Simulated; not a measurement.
# GdTiGe (P4/nmm): how the settings move a single-point run, part 2 of 2

Aim: see which settings change the result for GdTiGe (P4/nmm), by how much, and at what cost.

Reference level DFT r2SCAN, scalar-relativistic, plane waves, PAW. The steps go on from the part before.

## (6) Variant: lower_state_search off

File input.yaml:

```yaml
crystal:
  lattice:
    - [4.0494694204, 0.0, 0.0]
    - [0.0, 4.0494694204, 0.0]
    - [0.0, 0.0, 7.849599946]
  atoms:
    - { symbol: Gd, position: [0.5, 0.0, 0.6482265136], spin: 7.0 }
    - { symbol: Gd, position: [0.0, 0.5, 0.3517734864], spin: 7.0 }
    - { symbol: Ti, position: [0.0, 0.0, 0.0] }
    - { symbol: Ti, position: [0.5, 0.5, 0.0] }
    - { symbol: Ge, position: [0.5, 0.0, 0.2354678262] }
    - { symbol: Ge, position: [0.0, 0.5, 0.7645321738] }
basis:
  ecutwfc: 500
  ecutrho_ratio: 4
kpoints:
  mp_grid: { grid: [8, 8, 4] }
hamiltonian:
  xc: r2scan
scf:
  occupations: { method: gaussian, width: 0.05 }
  lower_state_search: "off"
output:
  forces: true
  stress: true
magnetization:
  spin_polarized: true
```

The run is started by

```console
$ dft run input.yaml --threads 4 --pin off --max-ram 8192MiB --backend cpu --events-out ev --progress --plain --runs-dir out
```

Standard output:

```text
Warning: RAYON_NUM_THREADS=4 ignored (pool sized by the plan → 4); use --threads N
Engine: dft, x86_64-unknown-linux-gnu
Pseudopotentials: kind: paw
Pseudopotential: Gd, paw, valence charge 18, recommended cutoff 500 eV (meta_gga), Gd.paw
Pseudopotential: Ti, paw, valence charge 12, recommended cutoff 500 eV (meta_gga), Ti.paw
Pseudopotential: Ge, paw, valence charge 14, recommended cutoff 500 eV (meta_gga), Ge.paw
Functional definition: r2SCAN
  parameter k0 = 0.174
  parameter k1 = 0.065
  parameter a1 = 4.9479
  exchange = r2scan_x(k0 = k0, k1 = k1, a1 = a1)
  correlation = r2scan_c
Crystal: 6 atoms, lattice volume = 128.719 Å³
Basis set: ecut = 500 eV, 3317 PW (Γ), exchange–correlation on 120×120×240 points (64 copies of the dense FFT grid, shifted against one another)
Bands: 62, of which v1, the nominal top of the filled ones, is band 44 counted from 1 (43 counted from 0)
Symmetry: 16 space group operations
Space group: P4/nmm (ITA 129), of the structure as read, at distance tolerance 5.0e-5 Å
Magnetic group: BNS 129.411 (UNI 1071), of the structure as read, at distance tolerance 5.0e-5 Å
k-points: 45 of 256
Non-local potential: Gd, projectors of the file, l = 0: 3, l = 1: 2, l = 2: 2, l = 3: 3
Non-local potential: Ti, projectors of the file, l = 0: 3, l = 1: 2, l = 2: 3, l = 3: 1
Non-local potential: Ge, projectors of the file, l = 0: 2, l = 1: 2, l = 2: 3, l = 3: 1
PAW form: soft (Blöchl's): semilocal exchange-correlation on the pseudo side does not see the compensation charge
PAW frozen core: Gd, regenerated for the run's functional (the file was generated under x = pbe(κ = 0.804, μ = 0.2195149727645171), c = pbe(β = 0.06672455060314922))
PAW frozen core: Ti, regenerated for the run's functional (the file was generated under x = pbe(κ = 0.804, μ = 0.2195149727645171), c = pbe(β = 0.06672455060314922))
PAW frozen core: Ge, regenerated for the run's functional (the file was generated under x = pbe(κ = 0.804, μ = 0.2195149727645171), c = pbe(β = 0.06672455060314922))
PAW one-centre angular grid: Gd, 2702 points (default); XC on 224 Gauss nodes
PAW one-centre angular grid: Ti, 590 points (default); XC on 160 Gauss nodes
PAW one-centre angular grid: Ge, 590 points (default); XC on 160 Gauss nodes
Initial density: superposition of atomic densities (chi_scale 0.1, normalization cell, long waves kept (reshape's long-wave potential 0.16 eV rms))
Starting moments: Σ|m| = 14 μB on 2 of 6 sites
Initial wavefunctions: pseudopotential atomic-orbital guess
Functional: x = r2scan, c = r2scan; τ floored in thin density (d = 2e-4 eV/Å³)
SCF iter   1: F=-32266.025518 eV  HF=-32302.941116 eV  |F-HF|=3.69e1  |Δ(HF+E_count)|=         —  Δρ=1.81e-1 (↑1.81e-1 ↓1.30e-1)  dr2=4.45e1  dr2_τ=8.39e-1  dr2_m=2.59e1  M=14.363 μB ∫|m|=14.599 μB  β_m=1.00  ethr=3.10e-3  ⟨swp⟩=6.1  Hψ=22238  notcnv=0  defer=21
preconditioner: auto → Kerker (q_TF=auto, 2.561 Å⁻¹)  [metal: Δε(μ)=0.003 eV  Ē_g=13.639 eV  σ=0.050 eV  W_gap=0.03  n_scr=38 (ndim 8)  ℏωp=27.0 eV  f_vac=0.000  D(μ)=28.79/eV (n_scr^D=534)]
spin=Collinear: Kerker preconditioning applied to the charge; magnetization (m = ρ↑ − ρ↓) channel mixes plain (no charge-response kernel on spin).
SCF iter   2: F=-32304.090931 eV  HF=-32298.406700 eV  |F-HF|=5.68e0  |Δ(HF+E_count)|=    4.53e0  Δρ=1.03e-1 (↑4.08e-2 ↓1.03e-1)  dr2=6.33e0  dr2_τ=1.69e-1  dr2_m=5.80e0  M=15.128 μB ∫|m|=15.670 μB  β_m=1.00  ethr=3.10e-3  ⟨swp⟩=3.6  Hψ=14907  notcnv=0  defer=286  κ⁻¹=1.0e0(r=1)
SCF iter   3: F=-32309.642859 eV  HF=-32296.961226 eV  |F-HF|=1.27e1  |Δ(HF+E_count)|=    1.45e0  Δρ=2.91e-2 (↑1.30e-2 ↓2.91e-2)  dr2=1.61e0  dr2_τ=2.07e-2  dr2_m=1.32e-1  M=15.292 μB ∫|m|=15.824 μB  β_m=1.00  ethr=3.10e-3  ⟨swp⟩=3.0  Hψ=12568  notcnv=0  defer=293  κ⁻¹=1.9e-3(r=2)
SCF iter   4: F=-32310.636361 eV  HF=-32303.133685 eV  |F-HF|=7.50e0  |Δ(HF+E_count)|=    6.17e0  Δρ=6.14e-3 (↑5.68e-3 ↓6.14e-3)  dr2=1.41e-1  dr2_τ=1.04e-2  dr2_m=1.60e-3  M=15.273 μB ∫|m|=15.702 μB  β_m=0.30  ethr=1.82e-3  ⟨swp⟩=3.2  Hψ=12963  notcnv=0  defer=334  κ⁻¹=4.2e-4(r=3)
SCF iter   5: F=-32311.169429 eV  HF=-32307.064846 eV  |F-HF|=4.10e0  |Δ(HF+E_count)|=    3.93e0  Δρ=4.89e-3 (↑4.21e-3 ↓4.89e-3)  dr2=1.07e-1  dr2_τ=4.83e-3  dr2_m=3.09e-3  M=15.381 μB ∫|m|=15.796 μB  β_m=1.00  ethr=1.60e-4  ⟨swp⟩=3.2  Hψ=13081  notcnv=0  defer=353  κ⁻¹=9.5e-5(r=4)
SCF iter   6: F=-32311.264825 eV  HF=-32309.238527 eV  |F-HF|=2.03e0  |Δ(HF+E_count)|=    2.17e0  Δρ=4.93e-3 (↑4.93e-3 ↓3.14e-3)  dr2=5.32e-2  dr2_τ=2.89e-3  dr2_m=1.23e-2  M=15.616 μB ∫|m|=15.954 μB  β_m=1.00  ethr=1.22e-4  ⟨swp⟩=3.2  Hψ=12479  notcnv=0  defer=366  κ⁻¹=6.9e-6(r=5)
SCF iter   7: F=-32311.470312 eV  HF=-32310.396085 eV  |F-HF|=1.07e0  |Δ(HF+E_count)|=    1.16e0  Δρ=3.74e-3 (↑3.54e-3 ↓3.74e-3)  dr2=1.29e-2  dr2_τ=2.10e-3  dr2_m=1.34e-2  M=15.895 μB ∫|m|=16.198 μB  β_m=1.00  ethr=6.05e-5  ⟨swp⟩=2.3  Hψ=11460  notcnv=0  defer=415  κ⁻¹=4.9e-6(r=6)
SCF iter   8: F=-32311.548329 eV  HF=-32310.986844 eV  |F-HF|=5.61e-1  |Δ(HF+E_count)|=   5.91e-1  Δρ=2.67e-3 (↑2.57e-3 ↓2.67e-3)  dr2=7.84e-3  dr2_τ=9.70e-4  dr2_m=6.56e-3  M=16.051 μB ∫|m|=16.361 μB  β_m=1.20  ethr=1.46e-5  ⟨swp⟩=2.1  Hψ=10719  notcnv=0  defer=421
Mixer restart at iter 8: flushing history
spin-set hold released at iteration 8 (site moments contracting): the magnetisation degrees of freedom join the quasi-Newton model from the next iteration; the mixer history was flushed
SCF iter   9: F=-32311.604926 eV  HF=-32311.297509 eV  |F-HF|=3.07e-1  |Δ(HF+E_count)|=   3.11e-1  Δρ=3.16e-3 (↑2.33e-3 ↓3.16e-3)  dr2=4.49e-3  dr2_τ=8.48e-4  dr2_m=7.39e-3  M=16.258 μB ∫|m|=16.580 μB  β_m=1.20  ethr=8.91e-6  ⟨swp⟩=2.2  Hψ=10830  notcnv=0  defer=426  κ⁻¹=1.0e0(r=1)
[... 33 lines left out ...]
SCF iter  43: F=-32311.529767 eV  HF=-32311.529075 eV  |F-HF|=6.92e-4  |Δ(HF+E_count)|=   2.36e-4  Δρ=7.26e-4 (↑6.29e-4 ↓7.26e-4)  dr2=7.08e-5  dr2_τ=2.74e-5  dr2_m=5.29e-4  M=15.219 μB ∫|m|=15.863 μB  β_m=1.20  ethr=3.85e-8  ⟨swp⟩=2.9  Hψ=9611  notcnv=0  defer=458  κ⁻¹=1.3e-6(r=8)
SCF iter  44: F=-32311.529212 eV  HF=-32311.529120 eV  |F-HF|=9.21e-5  |Δ(HF+E_count)|=   4.50e-5  Δρ=1.86e-4 (↑9.12e-5 ↓1.86e-4)  dr2=2.06e-5  dr2_τ=9.58e-7  dr2_m=1.66e-5  M=15.281 μB ∫|m|=15.812 μB  β_m=1.20  ethr=3.85e-8  ⟨swp⟩=2.5  Hψ=9303  notcnv=0  defer=458  κ⁻¹=1.8e-6(r=8)
SCF iter  45: F=-32311.529270 eV  HF=-32311.529152 eV  |F-HF|=1.18e-4  |Δ(HF+E_count)|=   3.20e-5  Δρ=1.47e-4 (↑7.75e-5 ↓1.47e-4)  dr2=1.36e-5  dr2_τ=7.29e-7  dr2_m=1.06e-5  M=15.277 μB ∫|m|=15.812 μB  β_m=1.20  ethr=2.35e-8  ⟨swp⟩=2.0  Hψ=9168  notcnv=0  defer=459  κ⁻¹=3.6e-6(r=8)
SCF iter  46: F=-32311.529320 eV  HF=-32311.529179 eV  |F-HF|=1.41e-4  |Δ(HF+E_count)|=   2.65e-5  Δρ=1.77e-4 (↑1.37e-4 ↓1.77e-4)  dr2=1.15e-5  dr2_τ=1.53e-6  dr2_m=2.57e-5  M=15.267 μB ∫|m|=15.816 μB  β_m=1.20  ethr=1.55e-8  ⟨swp⟩=2.0  Hψ=8987  notcnv=0  defer=459  κ⁻¹=9.1e-6(r=8)
SCF iter  47: F=-32311.529325 eV  HF=-32311.529186 eV  |F-HF|=1.39e-4  |Δ(HF+E_count)|=   7.74e-6  Δρ=1.68e-4 (↑1.34e-4 ↓1.68e-4)  dr2=1.05e-5  dr2_τ=1.42e-6  dr2_m=2.37e-5  M=15.267 μB ∫|m|=15.816 μB  β_m=1.20  ethr=1.31e-8  ⟨swp⟩=1.7  Hψ=5330  notcnv=0  defer=460  κ⁻¹=1.1e-5(r=8)
SCF iter  48: F=-32311.529328 eV  HF=-32311.529249 eV  |F-HF|=7.95e-5  |Δ(HF+E_count)|=   6.22e-5  Δρ=6.13e-5 (↑5.28e-5 ↓6.13e-5)  dr2=3.45e-6  dr2_τ=2.44e-7  dr2_m=3.15e-6  M=15.272 μB ∫|m|=15.812 μB  β_m=1.20  ethr=1.20e-8  ⟨swp⟩=2.4  Hψ=9193  notcnv=0  defer=460  κ⁻¹=6.7e-6(r=8)
SCF iter  49: F=-32311.529328 eV  HF=-32311.529322 eV  |F-HF|=6.17e-6  |Δ(HF+E_count)|=   7.29e-5  Δρ=2.14e-5 (↑1.60e-5 ↓2.14e-5)  dr2=4.09e-7  dr2_τ=2.49e-8  dr2_m=3.35e-7  M=15.278 μB ∫|m|=15.811 μB  β_m=1.20  ethr=3.92e-9  ⟨swp⟩=3.0  Hψ=9905  notcnv=0  defer=460  κ⁻¹=3.5e-6(r=8)
SCF iter  50: F=-32311.529329 eV  HF=-32311.529328 eV  |F-HF|=6.68e-7  |Δ(HF+E_count)|=   6.75e-6  Δρ=6.73e-6 (↑5.01e-6 ↓6.73e-6)  dr2=8.50e-8  dr2_τ=2.22e-9  dr2_m=1.10e-8  M=15.278 μB ∫|m|=15.811 μB  β_m=1.20  ethr=1.14e-10  ⟨swp⟩=11.6  Hψ=28048  notcnv=0  κ⁻¹=8.7e-6(r=8)
SCF iter  51: F=-32311.529329 eV  HF=-32311.529329 eV  |F-HF|=7.68e-8  |Δ(HF+E_count)|=   6.34e-7  Δρ=3.87e-6 (↑3.68e-6 ↓3.87e-6)  dr2=4.16e-8  dr2_τ=5.99e-10  dr2_m=2.64e-10  M=15.278 μB ∫|m|=15.811 μB  β_m=1.20  ethr=9.66e-11  ⟨swp⟩=4.2  Hψ=15242  notcnv=0  κ⁻¹=1.1e-5(r=8)
SCF iter  52: F=-32311.529329 eV  HF=-32311.529329 eV  |F-HF|=8.46e-9  |Δ(HF+E_count)|=   9.17e-8  Δρ=2.14e-6 (↑1.89e-6 ↓2.14e-6)  dr2=1.25e-8  dr2_τ=1.54e-10  dr2_m=1.60e-9  M=15.279 μB ∫|m|=15.811 μB  ethr=4.72e-11  ⟨swp⟩=4.0  Hψ=14943  notcnv=0
the SCF closed 3.49 meV above the free energy of iteration 38 of the SCF that came to this state, or of a state that it met there and left: the closed state is not the lowest of this functional
SCF 1 converged in 52 iterations: F = -32311.529329 eV  dr2 = 1.25e-8
this state was not tested for a lower state beside it, because the mixer in use, unlike msr1, does not test its closes by its own steps (another_mixer; see scf.mixing.algorithm and scf.lower_state_search)
SCF converged after 52 iterations
Magnetization: 15.2785 μB (51.6393 up, 36.3607 down)
Absolute magnetization: 15.8128 μB (∫|ρ↑−ρ↓|, with the PAW one-centre terms)
Spin contamination: 0.2339 ħ² per cell (⟨S²⟩ above its minimum at these occupations)
Per-site moments (μB) at R_I (Å): [(7.254461156410579, 1.2397381465516828), (7.254461156410579, 1.2397381465516828), (-0.04623556469468577, 1.1308721854158978), (-0.04623556469468573, 1.1308721854158978), (-0.05859186588907384, 1.130872185415898), (-0.05859186588907478, 1.1308721854158978)]
Free energy (F): -32311.529329 eV
Harris-Foulkes:  -32311.529329 eV  (|F-HF|=8.46e-9)
Internal energy: -32311.518718 eV  (E = F + TS)
E sigma→0 (E₀):  -32311.524024 eV
Entropy (-TS):   -0.010611 eV (-1.768 meV/atom)
Fermi energy:    12.907051 eV
--- Per-component energies (eV) ---
  E_band       = -573.973312
  E_kinetic    = 1578.338196
  E_local      = -9994.282898  (includes V_loc(G=0)·N_el)
  E_nonlocal   = 1421.163944
  E_hartree    = 4268.593664
  E_xc         = -779.553113
  E_vxc        = -973.014064  (∫ρ·V_xc dr)
  E_paw        = -19116.269376  (= ΣΔE_a)
  E_vpaw       = -1199.856116  (= ΣTr[D̂ρ^β])
  E_aug_tail   = 0.000210  (compensation charges beyond the density's cutoff)
  E_vtau       = 56.485954  (kinetic-family band-sum trace: ∫τ·v_τ [+ j·A + Jᵃ·Aᵃ] dr)
  E_ewald      = -9687.509550
  E_core_change = -1.999795  (= ΣΔE_core)
  E_smearing   = -0.010611  (= −TS)
  E_closure    = -0.000000  (closes the sum)
  Σ components = -32311.529329   (vs F -32311.529329, Δ=0.00e0)
--- Forces (eV/Å), atoms counted from 1 ---
  atom   1  Gd     0.00000000     0.00000000     0.07720877
  atom   2  Gd     0.00000000     0.00000000    -0.07720877
  atom   3  Ti     0.00000000     0.00000000    -0.00000000
  atom   4  Ti     0.00000000     0.00000000     0.00000000
  atom   5  Ge     0.00000000     0.00000000    -0.34816758
  atom   6  Ge     0.00000000     0.00000000     0.34816758
  max |Σ_I F_I| component: 4.34e-19 eV/Å
--- Stress (GPa, compression-positive) ---
       -0.306392       0.000000       0.000000
        0.000000      -0.306392       0.000000
        0.000000       0.000000      -2.193711
  P = ⅓ Tr σ = -0.9355 GPa (-9.355 kbar)
```

It took 5.4 min on 4 threads of AMD EPYC (Zen 3), shared host; peak memory 1.2 GiB.

Changing the search for lower states moves the energy by +43.2 meV/atom, and the pressure goes from 0.0 to -0.9 GPa, the absolute moment goes from 17.78 to 15.81 μB and the largest force goes from 0.01 to 0.35 eV/Å. The runs ended in different states; the reference is the lower.

## (7) All runs together

What follows sums up all 2 parts.

| run | ending | energy change | pressure (GPa) | gap (eV) | abs. moment (μB) | force (eV/Å) | cycles | time |
| --- | --- | --- | --- | --- | --- | --- | --- | --- |
| reference | converged | 0 | 0.0 | 0.00 | 17.78 | 0.01 | - | 4.3 min |
| 1: mixing.algorithm broyden, mixing.beta 0.2, n_extra_bands 1 | refused | - | - | - | - | - | - | 0.51 s |
| 2: hubbard.sites [{species: Gd, l: f, u_eff: 1.0}], hubbard.double_counting fll, dr2_threshold 1.0e-08 | converged | +7.3 meV/atom (U changed: no physical gain or loss) | 0.0 | 0.00 | 17.81 | 0.01 | 26 | 3.5 min |
| 3: lower_state_search off | converged | +43.2 meV/atom | -0.9 | 0.00 | 15.81 | 0.35 | 52 | 5.4 min |

Times don't compare one to one where runs were asked for different outputs or read a saved state (see the inputs); cycles may leave out searches for a lower state.

Residual by cycle in the longest SCF loop of each run; runs are numbered as in the table. The quantity is the density residual dr2, in eV.

```
cycle  reference    run 2    run 3
    1    1.2e-11     22.7     44.5
    6          -   0.0348   0.0532
   10          -   1.1e-4  0.00532
   15          -  0.00418    0.053
   20          -   1.0e-6   0.0477
   24          -   1.0e-8    0.155
   29          -        -   0.0258
   33          -        -  0.00258
   38          -        -   1.0e-4
   43          -        -   7.1e-5
   47          -        -   1.0e-5
   52          -        -   1.2e-8
```

«lower_state_search off» moves the energy by +43.2 meV/atom. A changed U is a change of model: its shifts are not errors of convergence. 1 of the 3 altered inputs did not end normally.
